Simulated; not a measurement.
# LiLaO3 (Pm-3m): band structure with HSE06

Aim: the band structure of LiLaO3 with HSE06.

Program: an electronic-structure code. These are calculated values, not measurements. Logs are shortened: lines on timing, memory, paths and dates and some standing lists are left out, and cuts for length are marked.

## (1) The structure

It takes space group Pm-3m (No. 221, cubic). Conventional cell: a = 3.823 Å, b = 3.823 Å, c = 3.823 Å, α = 90.00°, β = 90.00°, γ = 90.00°. La (site symmetry m-3m) has 12 O at 2.70 Å as nearest neighbours. O (site symmetry 4/mmm) is surrounded by 2 Li at 1.91 Å. Li (site symmetry m-3m) is surrounded by 6 O at 1.91 Å.

The cell comes from a database or a generator and needn't be the stable form of this composition.

## (2) Band structure, HSE06

File input:

```
crystal:
  lattice:
    - [3.822632, 0.0, 0.0]
    - [0.0, 3.822632, 0.0]
    - [0.0, 0.0, 3.822632]
  atoms:
    - { symbol: La, position: [0.0, 0.0, 0.0] }
    - { symbol: O, position: [0.0, 0.5, 0.5] }
    - { symbol: O, position: [0.5, 0.0, 0.5] }
    - { symbol: O, position: [0.5, 0.5, 0.0] }
    - { symbol: Li, position: [0.5, 0.5, 0.5] }
hamiltonian:
  xc: hse06
  pseudopotentials: { kind: paw }
kpoints:
  mp_grid: { grid: [6, 6, 6] }
  band_path:
    path:
      - [[0.0, 0.0, 0.0], [0.0, 0.5, 0.0], [0.5, 0.5, 0.0], [0.0, 0.0, 0.0], [0.5, 0.5, 0.5], [0.0, 0.5, 0.0]]
      - [[0.5, 0.5, 0.0], [0.5, 0.5, 0.5]]
    npoints: 4
scf:
  occupations: { method: fermi_dirac, width: 0.05 }
  n_extra_bands: 12
output:
  forces: true
  stress: true
  eigenvalues: true
  fatbands: false
```

Potentials or basis: built-in PAW.

Output:

```text
Warning: output.stress: scf.convergence.dr2_threshold = 1e-7 eV (the SCF's general default) is looser than the 5e-10 eV advised for a printed stress (1e-10 eV for each atom of the cell: 5). What an SCF threshold leaves in a stress goes as its square root, and in the free energy as the threshold itself, and one threshold admits the most on a small cell: of the crystals measured, under no hybrid functional and no lock of the moments, on runs that ended without the residual-converged pass, on stresses that held no estimate of that error, the worst erred by over 100 MPa in a component at 1e-7 eV an atom and by under 5 at 1e-10. Set scf.convergence.dr2_threshold to 5e-10 eV or tighter. The threshold is an SCF's pass mark: one that does not reach it within its budget of iterations ends unconverged, or closes short of it on a stop that the run arms, and scf.convergence.dr2_threshold's page says what that costs each kind of run
Warning: output.stress: scf.exx.energy_threshold = 1e-6 eV is looser than the 5e-8 eV advised for a stress under a hybrid functional (1e-8 eV for each atom of the cell: 5). Every SCF of the exchange loop can meet its threshold on dr2 while the loop round them stops early: no threshold on dr2 bounds what that leaves in the stress. Set scf.exx.energy_threshold to 5e-8 eV or tighter. The threshold is the loop's pass mark: a loop that does not reach it within its budget of cycles ends unconverged, and scf.exx.energy_threshold's page has the law
scf.n_extra_bands = 12 over 16 filled bands (N_el = 32.0): the run solves 28 bands
GPUs: using 1 of 1 available (devices: 1).
Engine: dft, x86_64-unknown-linux-gnu
Pseudopotentials: kind: paw
Pseudopotential: La, paw, valence charge 11, recommended cutoff 420 eV (normal), La.paw
Pseudopotential: O, paw, valence charge 6, recommended cutoff 420 eV (normal), O.paw
Pseudopotential: Li, paw, valence charge 3, recommended cutoff 420 eV (normal), Li.paw
Functional definition: HSE06
  parameter a = 0.25
  parameter omega = 0.11/bohr
  exchange = pbe_x - a*pbe_x_sr(omega) + a*exact_x_sr(omega)
  correlation = pbe_c
device memory: the entry about to start is reckoned to put 0.7 GiB on a device that reports 57.0 GiB free (of which the cap on the GPU budget leaves the run 18.0 GiB)
GPU FFT provider: cuFFT
GPU libraries: cuBLAS 13.8.2, cuFFT 12.4.0, cuSOLVER 12.3.4
Crystal: 5 atoms, lattice volume = 55.858 Å³
Basis set: ecut = 420 eV, 1045 PW (Γ), exchange–correlation on 54×54×54 points (8 copies of the dense FFT grid, shifted against one another)
Bands: 28, of which v1, the nominal top of the filled ones, is band 16 counted from 1 (15 counted from 0)
Symmetry: 48 space group operations
Space group: Pm-3m (ITA 221), of the structure as read, at distance tolerance 3.8e-5 Å
k-points: 20 of 216
Non-local potential: La, projectors of the file, l = 0: 3, l = 1: 2, l = 2: 2, l = 3: 3
Non-local potential: O, projectors of the file, l = 0: 2, l = 1: 2, l = 2: 1
Non-local potential: Li, projectors of the file, l = 0: 3, l = 1: 2, l = 2: 1
PAW form: soft (Blöchl's): semilocal exchange-correlation on the pseudo side does not see the compensation charge
PAW frozen core: La, regenerated for the run's functional, and the local potential with it (the file was generated under x = pbe(κ = 0.804, μ = 0.2195149727645171), c = pbe(β = 0.06672455060314922))
PAW frozen core: O, regenerated for the run's functional, and the local potential with it (the file was generated under x = pbe(κ = 0.804, μ = 0.2195149727645171), c = pbe(β = 0.06672455060314922))
PAW one-centre angular grid: La, 590 points (default); XC on 64 Gauss nodes
[... 65 lines left out ...]
SCF iter   3: F=-8161.423857 eV  HF=-8161.423857 eV  |F-HF|=1.22e-9  |Δ(HF+E_count)|=   4.42e-8  Δρ=4.56e-6  dr2=1.13e-8  ethr=2.24e-10  ⟨swp⟩=3.4  Hψ=1108  notcnv=0  defer=1
SCF 4 converged in 3 iterations: F = -8161.423857 eV  dr2 = 1.13e-8
  Residual-converged pass: ⟨swp⟩=3.0  Hψ=1142  notcnv=0  max |occ|·‖R‖ = 2.3e-6 eV (tolerance 2.4e-6 eV)  dr2=1.13e-8  dr2_onsite=5.18e-10  max |Δocc| = 7.7e-11
hybrid outer 3: dexx = +1.641e-7 eV, tail = 2.44e-8 eV, Δε = 7.84e-4 eV (about 2.56e-4 eV left of the loop's levels), ΔF = 1.52e-28 eV/Å (tail 7.02e-29)
device memory: the entry about to start is reckoned to put 0.5 GiB on a device that reports 63.5 GiB free (of which the cap on the GPU budget leaves the run 18.0 GiB)
NSCF: frozen V_eff on 26 k-points, pencils in batches of 32, up to order 124
hybrid SCF converged: 3 outer / 16 inner (+8 warm-up), last move |dexx| = 1.64e-7 eV, tail = 2.44e-8 eV
Stability not checked: this state was not tested for a lower state beside it, because the functional holds exact exchange (a hybrid, or Hartree-Fock), whose exchange loop this test does not read (fock_operator; see scf.lower_state_search)
Free energy (F): -8161.423857 eV
Frozen-core exchange: fock
Harris-Foulkes:  -8161.423857 eV  (|F-HF|=1.22e-9)
Internal energy: -8161.394846 eV  (E = F + TS)
E sigma→0 (E₀):  -8161.409351 eV
Entropy (-TS):   -0.029010 eV (-5.802 meV/atom)
Fermi energy:    8.226977 eV
--- Per-component energies (eV) ---
  E_band       = -123.101184
  E_kinetic    = 734.599379
  E_local      = -1127.080600  (includes V_loc(G=0)·N_el)
  E_nonlocal   = 202.906124
  E_hartree    = 373.554381
  E_xc         = -298.815429
  E_vxc        = -353.924491  (∫ρ·V_xc dr)
  E_exx        = -88.974167  (= α·E_x^exact, valence–valence)
  E_paw        = -5894.810039  (= ΣΔE_a)
  E_vpaw       = -148.768716  (= ΣTr[D̂ρ^β])
  E_aug_tail   = 0.006976  (compensation charges beyond the density's cutoff)
  E_ewald      = -2062.531433
  E_core_change = -0.250042  (= ΣΔE_core)
  E_smearing   = -0.029010  (= −TS)
  E_closure    = 0.000004  (closes the sum)
  Σ components = -8161.423857   (vs F -8161.423857, Δ=-9.09e-13)
--- Forces (eV/Å), atoms counted from 1 ---
  atom   1  La     0.00000000    -0.00000000    -0.00000000
  atom   2  O      0.00000000    -0.00000000    -0.00000000
  atom   3  O      0.00000000    -0.00000000    -0.00000000
  atom   4  O      0.00000000    -0.00000000    -0.00000000
  atom   5  Li    -0.00000000     0.00000000     0.00000000
  max |Σ_I F_I| component: 2.28e-28 eV/Å
--- Stress (GPa, compression-positive) ---
       -5.725741       0.000000       0.000000
        0.000000      -5.725741       0.000000
        0.000000       0.000000      -5.725741
  P = ⅓ Tr σ = -5.7257 GPa (-57.257 kbar)
--- Band table (eV; the first three rows and the last of 20) ---
  k-point 0: bands = ["-36.5085", "-24.2863", "-10.7182", "-9.2137", "-9.2137", "-6.6427", "-6.6427", "-6.6427", "4.7160", "4.7160", "4.7160", "6.6046", "6.6046", "6.6046", "8.6056", "8.6056", "8.6056", "13.1341", "13.1341", "15.6654", "15.8695", "15.8695", "15.8695", "16.0335", "16.0335", "16.0335", "16.0433", "16.0433"]
  k-point 1: bands = ["-36.5080", "-24.2658", "-10.8203", "-9.4699", "-9.1984", "-6.6017", "-6.6017", "-6.3135", "4.6568", "4.6568", "4.8709", "6.2736", "6.4782", "6.4782", "8.2229", "8.4186", "8.4186", "13.6234", "13.7150", "15.6105", "15.7671", "15.7671", "15.8749", "15.9369", "15.9369", "16.0185", "16.1629", "16.8145"]
  k-point 2: bands = ["-36.5070", "-24.2243", "-11.0729", "-9.7822", "-9.1675", "-6.5175", "-6.5175", "-5.8127", "4.4428", "4.4428", "5.3084", "5.7179", "6.4440", "6.4440", "7.4172", "7.9814", "7.9814", "14.6914", "14.8602", "15.5446", "15.7364", "15.7364", "15.9184", "15.9184", "15.9316", "15.9516", "16.3654", "18.0265"]
  k-point 19: bands = ["-36.5034", "-24.0664", "-9.9243", "-9.9243", "-9.9243", "-7.2357", "-7.2357", "-7.2357", "3.8760", "5.7813", "5.7813", "5.7813", "8.0024", "8.0024", "8.0024", "8.6689", "8.6689", "15.4648", "15.4648", "15.4648", "15.5761", "15.5761", "15.5761", "15.7946", "15.9783", "15.9783", "15.9783", "18.2139"]
```

Run time: 80 s. Hardware: 1 × NVIDIA H100 80GB HBM3 with 2 threads of AMD EPYC 7R13 (Zen 3), shared host; peak memory 3.2 GiB.

What came out:

```yaml
Free_energy: -8161.4239 eV
Pressure: -5.7 GPa
Band_gap_on_the_k_mesh: none (metal or under the smearing width)
```

Levels at the corners of the path, in eV from the Fermi level:
| point | band 14 | band 15 | band 16 | band 17 | band 18 | band 19 |
| --- | --- | --- | --- | --- | --- | --- |
| Γ | -1.62 | 0.38 | 0.38 | 0.38 | 4.91 | 4.91 |
| X | -1.67 | -1.34 | -0.53 | -0.53 | 7.00 | 7.29 |
| M | -1.46 | -1.46 | -0.27 | 0.44 | 7.06 | 7.06 |
| Γ | -1.62 | 0.38 | 0.38 | 0.38 | 4.91 | 4.91 |
| R | -0.22 | -0.22 | 0.44 | 0.44 | 7.24 | 7.24 |
| X | -1.67 | -1.34 | -0.53 | -0.53 | 7.00 | 7.29 |
| M | -1.46 | -1.46 | -0.27 | 0.44 | 7.06 | 7.06 |
| R | -0.22 | -0.22 | 0.44 | 0.44 | 7.24 | 7.24 |

Caveat: the magnetic or orbital state may not be the lowest; the pressure holds a Pulay correction of +0.5 GPa for the finite cutoff; spin-orbit coupling is left out, which moves the levels of the heavy elements; the PAW data sets come from PBE, with cores solved anew for the run's functional, which leaves a small shift of forces and pressure; the thresholds are loose for stress.
